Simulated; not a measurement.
**MnPt3 (Pm-3m): energies of spin spirals**

Aim: the energy of flat spin spirals in MnPt3 (Pm-3m) at several wave vectors, without spin–orbit coupling.

Computed with an electronic-structure code (DFT LDA, scalar-relativistic, plane waves, PAW, unless a step's input says otherwise).

1 further run of the same task is left out (set aside as unsound or not needed).

## (1) Starting point

It takes space group Pm-3m (No. 221, cubic). The conventional cell has a = 3.897 Å, b = 3.897 Å, c = 3.897 Å, α = 90.00°, β = 90.00°, γ = 90.00°. Mn (site symmetry m-3m) is surrounded by 12 Pt at 2.76 Å. Pt (site symmetry 4/mmm) has 4 Mn at 2.76 Å and 8 Pt at 2.76 Å as nearest neighbours.

As a file:

```xyz
4
Lattice="3.8970 0.0000 0.0000 0.0000 3.8970 0.0000 0.0000 0.0000 3.8970" Properties=species:S:1:pos:R:3 pbc="T T T"
Mn    0.0000    0.0000    0.0000
Pt    0.0000    1.9485    1.9485
Pt    1.9485    0.0000    1.9485
Pt    1.9485    1.9485    0.0000
```

The cell is the deposited one, not relaxed. An earlier run on this cell at LDA gave -10.36 GPa at 14.796 Å³/atom (10×10×10 mesh), a metal on this mesh, moments in the atoms' spheres Mn 3.65; Pt 0.15 μB. The cell is stretched at this level.

## (2) Flat spin spiral, q = 0 Γ

Contents of input.yaml:

```yaml
crystal:
  lattice:
    - [3.8969996648, 0.0, 0.0]
    - [0.0, 3.8969996648, 0.0]
    - [0.0, 0.0, 3.8969996648]
  atoms:
    - { symbol: Mn, position: [0.0, 0.0, 0.0], spin: 4.02, spin_axis: [1.0, 0.0, 0.0] }
    - { symbol: Pt, position: [0.0, 0.5, 0.5] }
    - { symbol: Pt, position: [0.5, 0.0, 0.5] }
    - { symbol: Pt, position: [0.5, 0.5, 0.0] }
basis:
  ecutwfc: 420
  ecutrho_ratio: 4
kpoints:
  mp_grid: { grid: [10, 10, 10] }
hamiltonian:
  xc: lda
scf:
  occupations: { method: gaussian, width: 0.05 }
output:
  forces: true
  stress: false
  eigenvalues: true
  populations: true
magnetization:
  noncollinear: true
  spin_orbit: false
  spin_spiral: { q: [0, 0, 0] }
```

Command:

```
$ dft run input.yaml --threads 4 --pin off --max-ram 9216MiB --backend cpu --events-out ev --progress --plain --runs-dir out
```

What it wrote, cut to the lines that bear on the results:

```text
Warning: RAYON_NUM_THREADS=4 ignored (pool sized by the plan → 4); use --threads N
[...]
Pseudopotentials: kind: paw
Pseudopotential: Mn, paw, valence charge 15, recommended cutoff 420 eV (normal), Mn.paw
Pseudopotential: Pt, paw, valence charge 18, recommended cutoff 420 eV (normal), Pt.paw
Functional definition: SPW92
[...]
Crystal: 4 atoms, lattice volume = 59.182 Å³
Basis set: ecut = 420 eV, 1189 PW (Γ)
Bands: 84, of which v1, the nominal top of the filled ones, is band 69 counted from 1 (68 counted from 0)
Symmetry: 48 space group operations
k-points: 56 of 1000
Spin spiral: q = (0, 0, 0) of the reciprocal vectors; moments are told in the frame that turns with it, a site's in that at the site
[...]
Starting moments: Σ|m| = 4.02 μB on 1 of 4 sites
[...]
SCF iter   1: F=—  HF=-40592.367264 eV  |F-HF|=—  |Δ(HF+E_count)|=         —  Δρ=4.73e-1  dr2=1.92e2  dr2_m=1.13e1  ethr=3.10e-3  |M|=1.51e0 ∫|m|=1.60e0 μB  |m|>n=0.0e0 m-floor=0.0e0 τ_xc=0.0e0  β_m=0.30  ⟨swp⟩=5.1  Hψ=13892  notcnv=0  defer=62
[...]
spin=Noncollinear: Kerker preconditioning applied to the charge; magnetization (m_x, m_y, m_z) channels mix plain (no charge-response kernel on spin).
[...]
spin-set hold released at iteration 5 (site moments contracting): the magnetisation degrees of freedom join the quasi-Newton model from the next iteration; the mixer history was flushed
[...]
SCF iter  14: F=-40577.128817 eV  HF=-40577.128817 eV  |F-HF|=1.11e-9  |Δ(HF+E_count)|=   6.79e-8  Δρ=2.49e-6  dr2=2.38e-9  dr2_m=6.54e-10  ethr=1.45e-10  |M|=4.15e0 ∫|m|=4.29e0 μB  |m|>n=0.0e0 m-floor=0.0e0 τ_xc=4.6e-25  ⟨swp⟩=3.2  Hψ=17721  notcnv=0
[...]
SCF converged after 14 iterations
Magnetization: |M| = 4.1470 μB,  M = (+4.1470, -0.0000, +0.0000) μB
Absolute magnetization: 4.2952 μB (∫|m|, with the PAW one-centre terms)
  site 0: m = (+3.6516, +0.0000, +0.0000) μB, |m| = 3.6516 μB  (R = 1.14 Å)
  site 1: m = (+0.1489, -0.0000, +0.0000) μB, |m| = 0.1489 μB  (R = 1.14 Å)
  site 2: m = (+0.1489, -0.0000, +0.0000) μB, |m| = 0.1489 μB  (R = 1.14 Å)
  site 3: m = (+0.1489, -0.0000, +0.0000) μB, |m| = 0.1489 μB  (R = 1.14 Å)
Free energy (F): -40577.128817 eV
[...]
E sigma→0 (E₀):  -40577.127069 eV
Entropy (-TS):   -0.003496 eV (-0.874 meV/atom)
Fermi energy:    21.139665 eV
[...]
--- Forces (eV/Å), atoms counted from 1 ---
  atom   1  Mn     0.00000000    -0.00000000     0.00000000
  atom   2  Pt    -0.00000000    -0.00000000     0.00000000
  atom   3  Pt    -0.00000000    -0.00000000     0.00000000
  atom   4  Pt    -0.00000000    -0.00000000     0.00000000
[...]
--- Band table (eV; the first three rows and the last of 56) ---
[...]
--- Löwdin populations: 4 sites ---
  site symbol       q [e]
     0     Mn     14.4930
     1     Pt     17.9496
     2     Pt     17.9496
     3     Pt     17.9496
  spilling = 0.009539 (of n_electrons = 69.000000)
```

It took 45 s on 4 threads of Arm Neoverse V1, shared host; peak memory 0.85 GiB.

Result: metallic, moments in the atoms' spheres Mn 3.65; Pt 0.15 μB.

## (3) Flat spin spiral, q = 1 X

input.yaml: that of step 2 with these lines changed.

```diff
@@ -27,2 +27,2 @@
   spin_orbit: false
-  spin_spiral: { q: [0, 0, 0] }
+  spin_spiral: { q: [0.0, 0.5, 0.0] }
```

Command:

```
$ dft run input.yaml --threads 4 --pin off --max-ram 9216MiB --backend cpu --events-out ev --progress --plain --runs-dir out
```

What it wrote, cut to the lines that bear on the results:

```text
Warning: RAYON_NUM_THREADS=4 ignored (pool sized by the plan → 4); use --threads N
[...]
[... 4 set-up lines as earlier in the session ...]
[...]
Crystal: 4 atoms, lattice volume = 59.182 Å³
Basis set: ecut = 420 eV, 1189 PW (Γ)
Bands: 84, of which v1, the nominal top of the filled ones, is band 69 counted from 1 (68 counted from 0)
Symmetry: 8 space group operations
k-points: 126 of 1000
Spin spiral: q = (0, 0.5, 0) of the reciprocal vectors; moments are told in the frame that turns with it, a site's in that at the site
[...]
Starting moments: Σ|m| = 4.02 μB on 1 of 4 sites
[...]
Absolute magnetization: 3.9544 μB (∫|m|, with the PAW one-centre terms)
  site 0: m = (+3.6111, -0.0000, +0.0000) μB, |m| = 3.6111 μB  (R = 1.14 Å)
  site 1: m = (-0.0000, +0.0000, +0.0000) μB, |m| = 0.0000 μB  (R = 1.14 Å)
  site 2: m = (+0.0541, -0.0000, +0.0000) μB, |m| = 0.0541 μB  (R = 1.14 Å)
  site 3: m = (-0.0000, +0.0000, +0.0000) μB, |m| = 0.0000 μB  (R = 1.14 Å)
Free energy (F): -40577.103851 eV
[...]
E sigma→0 (E₀):  -40577.101233 eV
Entropy (-TS):   -0.005236 eV (-1.309 meV/atom)
Fermi energy:    21.166354 eV
[...]
--- Forces (eV/Å), atoms counted from 1 ---
  atom   1  Mn     0.00000000    -0.00000003     0.00000000
  atom   2  Pt     0.00000000    -0.00000000     0.00000000
  atom   3  Pt    -0.00000000     0.00000001     0.00000000
  atom   4  Pt     0.00000000    -0.00000000     0.00000000
[...]
--- Band table (eV; the first three rows and the last of 126) ---
[...]
--- Löwdin populations: 4 sites ---
  site symbol       q [e]
     0     Mn     14.4807
     1     Pt     17.9608
     2     Pt     17.9472
     3     Pt     17.9608
  spilling = 0.009426 (of n_electrons = 69.000000)
```

It took 1.8 min on 4 threads of Arm Neoverse V1, shared host; peak memory 1.3 GiB.


## (4) Flat spin spiral, q = 1 M

input.yaml: that of step 3 with these lines changed.

```diff
@@ -27,2 +27,2 @@
   spin_orbit: false
-  spin_spiral: { q: [0.0, 0.5, 0.0] }
+  spin_spiral: { q: [0.5, 0.5, 0.0] }
```

Command:

```
$ dft run input.yaml --threads 4 --pin off --max-ram 9216MiB --backend cpu --events-out ev --progress --plain --runs-dir out
```

What it wrote, cut to the lines that bear on the results:

```text
Warning: RAYON_NUM_THREADS=4 ignored (pool sized by the plan → 4); use --threads N
[...]
[... 4 set-up lines as earlier in the session ...]
[...]
Crystal: 4 atoms, lattice volume = 59.182 Å³
Basis set: ecut = 420 eV, 1189 PW (Γ)
Bands: 84, of which v1, the nominal top of the filled ones, is band 69 counted from 1 (68 counted from 0)
Symmetry: 4 space group operations
k-points: 186 of 1000
Spin spiral: q = (0.5, 0.5, 0) of the reciprocal vectors; moments are told in the frame that turns with it, a site's in that at the site
[...]
Starting moments: Σ|m| = 4.02 μB on 1 of 4 sites
[...]
Absolute magnetization: 3.9074 μB (∫|m|, with the PAW one-centre terms)
  site 0: m = (+3.6056, +0.0000, +0.0000) μB, |m| = 3.6056 μB  (R = 1.14 Å)
  site 1: m = (-0.0000, -0.0000, +0.0000) μB, |m| = 0.0000 μB  (R = 1.14 Å)
  site 2: m = (-0.0000, -0.0000, +0.0000) μB, |m| = 0.0000 μB  (R = 1.14 Å)
  site 3: m = (-0.0000, -0.0000, +0.0000) μB, |m| = 0.0000 μB  (R = 1.14 Å)
Free energy (F): -40577.114414 eV
[...]
E sigma→0 (E₀):  -40577.112109 eV
Entropy (-TS):   -0.004610 eV (-1.153 meV/atom)
Fermi energy:    21.185046 eV
[...]
--- Forces (eV/Å), atoms counted from 1 ---
  atom   1  Mn     0.00000002     0.00000002     0.00000000
  atom   2  Pt     0.00000000    -0.00000000     0.00000000
  atom   3  Pt    -0.00000000     0.00000000     0.00000000
  atom   4  Pt     0.00000000     0.00000000     0.00000000
[...]
--- Band table (eV; the first three rows and the last of 186) ---
[...]
--- Löwdin populations: 4 sites ---
  site symbol       q [e]
     0     Mn     14.4787
     1     Pt     17.9606
     2     Pt     17.9606
     3     Pt     17.9502
  spilling = 0.009417 (of n_electrons = 69.000000)
```

It took 3.1 min on 4 threads of Arm Neoverse V1, shared host; peak memory 1.7 GiB.

In short: a metal on this mesh, moments in the atoms' spheres Mn 3.61 μB.

## (5) Flat spin spiral, q = 1 R

input.yaml: that of step 4 with these lines changed.

```diff
@@ -27,2 +27,2 @@
   spin_orbit: false
-  spin_spiral: { q: [0.5, 0.5, 0.0] }
+  spin_spiral: { q: [0.5, 0.5, 0.5] }
```

Command:

```
$ dft run input.yaml --threads 4 --pin off --max-ram 9216MiB --backend cpu --events-out ev --progress --plain --runs-dir out
```

What it wrote, cut to the lines that bear on the results:

```text
Warning: RAYON_NUM_THREADS=4 ignored (pool sized by the plan → 4); use --threads N
[...]
[... 4 set-up lines as earlier in the session ...]
[...]
Crystal: 4 atoms, lattice volume = 59.182 Å³
Basis set: ecut = 420 eV, 1189 PW (Γ)
Bands: 84, of which v1, the nominal top of the filled ones, is band 69 counted from 1 (68 counted from 0)
Symmetry: 6 space group operations
k-points: 116 of 1000
Spin spiral: q = (0.5, 0.5, 0.5) of the reciprocal vectors; moments are told in the frame that turns with it, a site's in that at the site
[...]
Starting moments: Σ|m| = 4.02 μB on 1 of 4 sites
[...]
Absolute magnetization: 3.8383 μB (∫|m|, with the PAW one-centre terms)
  site 0: m = (+3.5705, -0.0000, +0.0000) μB, |m| = 3.5705 μB  (R = 1.14 Å)
  site 1: m = (-0.0000, -0.0000, +0.0000) μB, |m| = 0.0000 μB  (R = 1.14 Å)
  site 2: m = (-0.0000, -0.0000, +0.0000) μB, |m| = 0.0000 μB  (R = 1.14 Å)
  site 3: m = (-0.0000, -0.0000, +0.0000) μB, |m| = 0.0000 μB  (R = 1.14 Å)
Free energy (F): -40576.956100 eV
[...]
E sigma→0 (E₀):  -40576.952785 eV
Entropy (-TS):   -0.006630 eV (-1.658 meV/atom)
Fermi energy:    21.181571 eV
[...]
--- Forces (eV/Å), atoms counted from 1 ---
  atom   1  Mn    -0.00000000    -0.00000000    -0.00000000
  atom   2  Pt    -0.00000001    -0.00000000    -0.00000000
  atom   3  Pt    -0.00000000    -0.00000001    -0.00000000
  atom   4  Pt    -0.00000000    -0.00000000    -0.00000001
[...]
--- Band table (eV; the first three rows and the last of 116) ---
[...]
--- Löwdin populations: 4 sites ---
  site symbol       q [e]
     0     Mn     14.4906
     1     Pt     17.9518
     2     Pt     17.9518
     3     Pt     17.9518
  spilling = 0.009477 (of n_electrons = 69.000000)
```

Run time: 1.9 min. Hardware: 4 threads of Arm Neoverse V1, shared host; peak memory 1.3 GiB.

This gives: metallic, moments in the atoms' spheres Mn 3.57 μB.

(Part 1 of 2 ends here.)
